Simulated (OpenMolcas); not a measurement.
# Fe³⁺ among point charges: CASSCF and CASPT2 levels and susceptibility

Aim: the splitting of the states of Fe³⁺ in the field of 4 point charges, its lowest levels with spin-orbit coupling and its magnetic susceptibility.

Method: state-averaged CASSCF and CASPT2, spin-orbit coupling by RASSI with atomic mean-field integrals. Code: OpenMolcas 26.06.

## 1. What is computed

```
Species                           : Fe³⁺ (iron, Z = 26, 23 electrons)
Basis                             : ANO-RCC-VDZP [5s4p2d1f], 34 functions
Scalar Hamiltonian                : DKH2, point nucleus
Inactive shells                   : 1s 2s 2p 3s 3p
Active space                      : 5 electrons in 5 orbitals (3d)
Some configurations of this space : 3d⁵
Orbitals                          : optimised for each spin and parity, averaged over all roots
```

The outer shells:

3d5
```
3d [↑ ][↑ ][↑ ][↑ ][↑ ]
```

The ion sits among 4 point charges of -2.5 e arranged as a tetrahedron (Td), 1.84 Å from the ion.

The work runs as a chain of OpenMolcas steps in one folder; each step below is one input file. Labels, J, g values, rates, χT and fits are worked out afterwards by a script from the matrices that RASSI stores.

## 2. One- and two-electron integrals

File a.inp:

```
&GATEWAY
Coord
1

Fe 0.0 0.0 0.0
Basis=ANO-RCC-VDZP
Group=NoSym
NoMove
AngMom=0.0 0.0 0.0
AMFI
XField
4 Angstrom 0
1.062324 1.062324 1.062324 -2.500000
1.062324 -1.062324 -1.062324 -2.500000
-1.062324 1.062324 -1.062324 -2.500000
-1.062324 -1.062324 1.062324 -2.500000
&SEWARD
```

On the command line:

```console
> OMP_NUM_THREADS=1 MOLCAS_MEM=1689 MOLCAS_PROJECT=a pymolcas a.inp > a.log
```

The program printed:

```text
Basis set label: FE.ANO-RCC...5S4P2D1F.

      Electronic valence basis set:
      ------------------
      Associated Effective Charge  26.000000 au
      Associated Actual Charge     26.000000 au
      Nuclear Model: Point charge

      Shell  nPrim  nBasis  Cartesian Spherical Contaminant
         s      21       5        X
         p      15       4        X
         d      10       2                 X
         f       6       1                 X
                  Relativistic Douglas-Kroll-Hess integrals:
                    - DKH order of Hamiltonian: 2
                    - DKH order of Properties : 0
                  Atomic mean-field integrals
```

## 3. Reference wave functions, sextets, 1 root

File a.inp:

```
&RASSCF
FileOrb=start.orb
Symmetry=1
Spin=6
nActEl=5 0 0
Inactive=9
Ras2=5
CIRoot=1 1 1
SDav=1
CIMx=300
Iter=120 100
PrWF=0.3
OrbListing=Nothing
MaxOrb=0
>>> COPY $Project.JobIph JOB001
```

start.orb holds the contracted functions of the basis, ordered by shell, or the orbitals of the step before.

The program printed, cut to the lines that bear on the results:

```text
[...]
      Number of active orbitals                  5
[...]
      Spin quantum number                      2.5
[...]
      Active orbitals                            5
[...]
      Number of CSFs                             1
      Number of root(s) required                 1
[...]
      Convergence after 10 iterations
[...]
      Natural orbitals and occupation numbers for root  1
      sym 1:   1.000000   1.000000   1.000000   1.000000   1.000000
::    RASSCF root number  1 Total energy:  -1278.11640691
```

## 4. Reference wave functions, quartets, 24 roots

File a.inp:

```
&RASSCF
FileOrb=start.orb
Symmetry=1
Spin=4
nActEl=5 0 0
Inactive=9
Ras2=5
CIRoot=24 24 1
SDav=24
CIMx=300
Iter=120 100
PrWF=0.3
OrbListing=Nothing
MaxOrb=0
>>> COPY $Project.JobIph JOB002
```

The program printed, cut to the lines that bear on the results:

```text
[...]
      Number of active orbitals                  5
[...]
      Spin quantum number                      1.5
[...]
      Active orbitals                            5
[...]
      Number of CSFs                            24
      Number of root(s) required                24
[...]
      Convergence after  7 iterations
[...]
      Natural orbitals and occupation numbers for root  1
      sym 1:   0.927667   0.987858   1.483392   0.522491   1.078592
      Natural orbitals and occupation numbers for root  2
      sym 1:   0.945007   0.508054   1.497371   0.985744   1.063824
      Natural orbitals and occupation numbers for root  3
      sym 1:   0.571083   0.872382   1.128406   0.993461   1.434668
::    RASSCF root number  1 Total energy:  -1277.95068711
::    RASSCF root number  2 Total energy:  -1277.95068711
::    RASSCF root number  3 Total energy:  -1277.95068711
[...]
::    RASSCF root number 21 Total energy:  -1277.83323230
::    RASSCF root number 22 Total energy:  -1277.83308439
::    RASSCF root number 23 Total energy:  -1277.83308439
::    RASSCF root number 24 Total energy:  -1277.83308439
```

## 5. Reference wave functions, doublets, 75 roots

File a.inp:

```
&RASSCF
FileOrb=start.orb
Symmetry=1
Spin=2
nActEl=5 0 0
Inactive=9
Ras2=5
CIRoot=75 75 1
SDav=75
CIMx=300
Iter=120 100
PrWF=0.3
OrbListing=Nothing
MaxOrb=0
>>> COPY $Project.JobIph JOB003
```

The program printed, cut to the lines that bear on the results:

```text
[...]
      Number of active orbitals                  5
[...]
      Spin quantum number                      0.5
[...]
      Active orbitals                            5
[...]
      Number of CSFs                            75
      Number of root(s) required                75
[...]
      Convergence after  7 iterations
[...]
      Natural orbitals and occupation numbers for root  1
      sym 1:   1.369647   1.378358   0.994696   0.630483   0.626816
      Natural orbitals and occupation numbers for root  2
      sym 1:   0.629530   1.362958   0.990393   0.634670   1.382450
      Natural orbitals and occupation numbers for root  3
      sym 1:   0.630475   1.377976   0.646358   0.981607   1.363583
::    RASSCF root number  1 Total energy:  -1277.87976144
::    RASSCF root number  2 Total energy:  -1277.87976144
::    RASSCF root number  3 Total energy:  -1277.87976144
[...]
::    RASSCF root number 27 Total energy:  -1277.82239943
::    RASSCF root number 28 Total energy:  -1277.82239943
::    RASSCF root number 29 Total energy:  -1277.82103643
::    RASSCF root number 30 Total energy:  -1277.82103643
```

## 6. RASSI: spin-orbit coupling between the states

File a.inp:

```
&RASSI
NrOfJobIphs=3 1 24 75
1
1 2 3 4 5 6 7 8 9 10 11 12 13 14 15 16 17 18 19 20 21 22 23 24
1 2 3 4 5 6 7 8 9 10 11 12 13 14 15 16 17 18 19 20 21 22 23 24 25 26 27
28 29 30 31 32 33 34 35 36 37 38 39 40 41 42 43 44 45 46 47 48 49 50 51
52 53 54 55 56 57 58 59 60 61 62 63 64 65 66 67 68 69 70 71 72 73 74 75
IphNames
JOB001
JOB002
JOB003
EJob
SpinOrbit
DIPRint=1.0
SOCoupling=1000.0
Subsets=2
Property=9
'ANGMOM' 1 'ANGMOM' 2 'ANGMOM' 3 'MLTPL  1' 1 'MLTPL  1' 2 'MLTPL  1' 3
'AMFI' 1 'AMFI' 2 'AMFI' 3
SOProperty=3
'ANGMOM' 1 'ANGMOM' 2 'ANGMOM' 3
```

On the command line:

```console
> OMP_NUM_THREADS=1 MOLCAS_MEM=1689 MOLCAS_PROJECT=a pymolcas a.inp > a.log
```

The program printed, cut to the lines that bear on the results:

```text
SPIN-FREE ENERGIES:
  (Shifted by EMIN (a.u.) =      -1278.1164069147)
 SF State       Relative EMIN(au)   Rel lowest level(eV)    D:o, cm**(-1)      L_eff
     1             0.0000000000        0.0000000000              0.0000         0.0
     2             0.1657198078        4.5094656995          36371.2937         3.8
     3             0.1657198078        4.5094656995          36371.2937         3.8
     4             0.1657198078        4.5094656995          36371.2937         3.8
     5             0.1684588956        4.5840000759          36972.4540         4.0
     6             0.1684588956        4.5840000759          36972.4540         4.0
     7             0.1684588956        4.5840000759          36972.4540         4.0
     8             0.1686075243        4.5880444681          37005.0742         4.0
     9             0.1689153259        4.5964201768          37072.6289         4.0
    10             0.1689153259        4.5964201768          37072.6289         4.0
[...]
Eigenvalues of complex Hamiltonian:
   -----------------------------------
  (Shifted by EMIN (a.u.) =      -1278.1164069147)
 SO State       Relative EMIN(au)   Rel lowest level(eV)    D:o, cm**(-1)     J-value
     1            -0.0001292898        0.0000000000              0.0000         2.0
     2            -0.0001292898        0.0000000000              0.0000         2.0
     3            -0.0001292892        0.0000000168              0.0001         2.0
     4            -0.0001292892        0.0000000168              0.0001         1.8
     5            -0.0001292892        0.0000000168              0.0001         2.2
     6            -0.0001292892        0.0000000168              0.0001         1.7
     7             0.1654644042        4.5060339660          36343.6149         3.1
     8             0.1654644042        4.5060339660          36343.6149         3.1
     9             0.1654685087        4.5061456551          36344.5158         2.7
    10             0.1654685087        4.5061456551          36344.5158         2.5
    11             0.1654685087        4.5061456551          36344.5158         3.6
[...]
```

These steps took 53 s in all on 1 thread, shared host.

States without spin-orbit coupling:

| state | degeneracy | E (cm-1) | free-ion L (%) |
| --- | --- | --- | --- |
| 6A1 | 1 | 0 | S (100) |
| 4T1 | 3 | 36371 | G (91) |
| 4T2 | 3 | 36972 | G (100) |
| 4A1 | 1 | 37005 | G (100) |
| 4E | 2 | 37073 | G (100) |
| 4T1 | 3 | 43414 | P (91) |
| 4T2 | 3 | 45833 | D (99) |
| 4E | 2 | 46017 | D (100) |
| 2T2 | 3 | 51938 | I (92) |
| 2A2 | 1 | 52277 | I (95) |
| 2T1 | 3 | 52295 | I (96) |
| 2T2 | 3 | 52571 | I (98) |
| 2A1 | 1 | 52671 | I (100) |
| 2E | 2 | 52705 | I (99) |
| 2T2 | 3 | 58211 | D (65) |
| 2E | 2 | 59616 | D (93) |
| 2T1 | 3 | 60845 | F (95) |
| 2A2 | 1 | 61246 | F (95) |
| 4A2 | 1 | 61669 | F (100) |
| 2T2 | 3 | 61896 | F (61) |
| 4T1 | 3 | 62150 | F (100) |
| 4T2 | 3 | 62182 | F (99) |
| 2T1 | 3 | 64527 | H (92) |
| 2E | 2 | 64826 | H (78) |

With spin-orbit coupling:

```
E (cm-1)  Degeneracy  Label  2S+1               g
     0.0           6            6                
   36344           2     Γ6     4  2.90 2.90 2.90
   36345           4     Γ8     4                
   36379           2     Γ7     4  2.42 2.42 2.42
   36388           4     Γ8     4                
   36943           2     Γ6     4  2.95 2.95 2.95
   36948           4     Γ8     4                
   36983           4     Γ8     4                
   36996           2     Γ7     4  0.79 0.79 0.79
   37004           4     Γ8     4                
   37071           2     Γ7     4  1.05 1.05 1.05
   37079           2     Γ6     4  2.63 2.63 2.63
   37079           4     Γ8     4                
   43204           4     Γ8     4                
   43207           2     Γ7     4  2.60 2.60 2.60
   43275           4     Γ8     4                
   43374           2     Γ6     4  2.65 2.65 2.65
   45713           2     Γ7     4  4.27 4.27 4.27
   45844           4     Γ8     4                
   45950           2     Γ6     4  1.22 1.22 1.22
   46038           2     Γ6     4  2.07 2.07 2.07
   46074           4     Γ8     4                
   46118           4     Γ8     4                
   46171           2     Γ7     4  2.31 2.31 2.31
```

The table of states holds 24 of 43 computed; the rest, higher up, is left out. Principal g values are given for doublets only; a zero marks a field direction without first-order Zeeman splitting.

Powder χT (cm³ K/mol): 4.39 at 2 K, 4.39 at 5 K, 4.39 at 10 K, 4.39 at 20 K, 4.39 at 50 K, 4.39 at 100 K, 4.39 at 150 K, 4.39 at 200 K, 4.39 at 250 K, 4.39 at 300 K.

A ligand-field fit to the states below 45000 cm-1 gives 10Dq = -2269 cm-1, B = 1301 cm-1 and C = 4810 cm-1 (C/B = 3.70), with a deviation of 16 cm-1.

(Continued in part 2 of 2.)
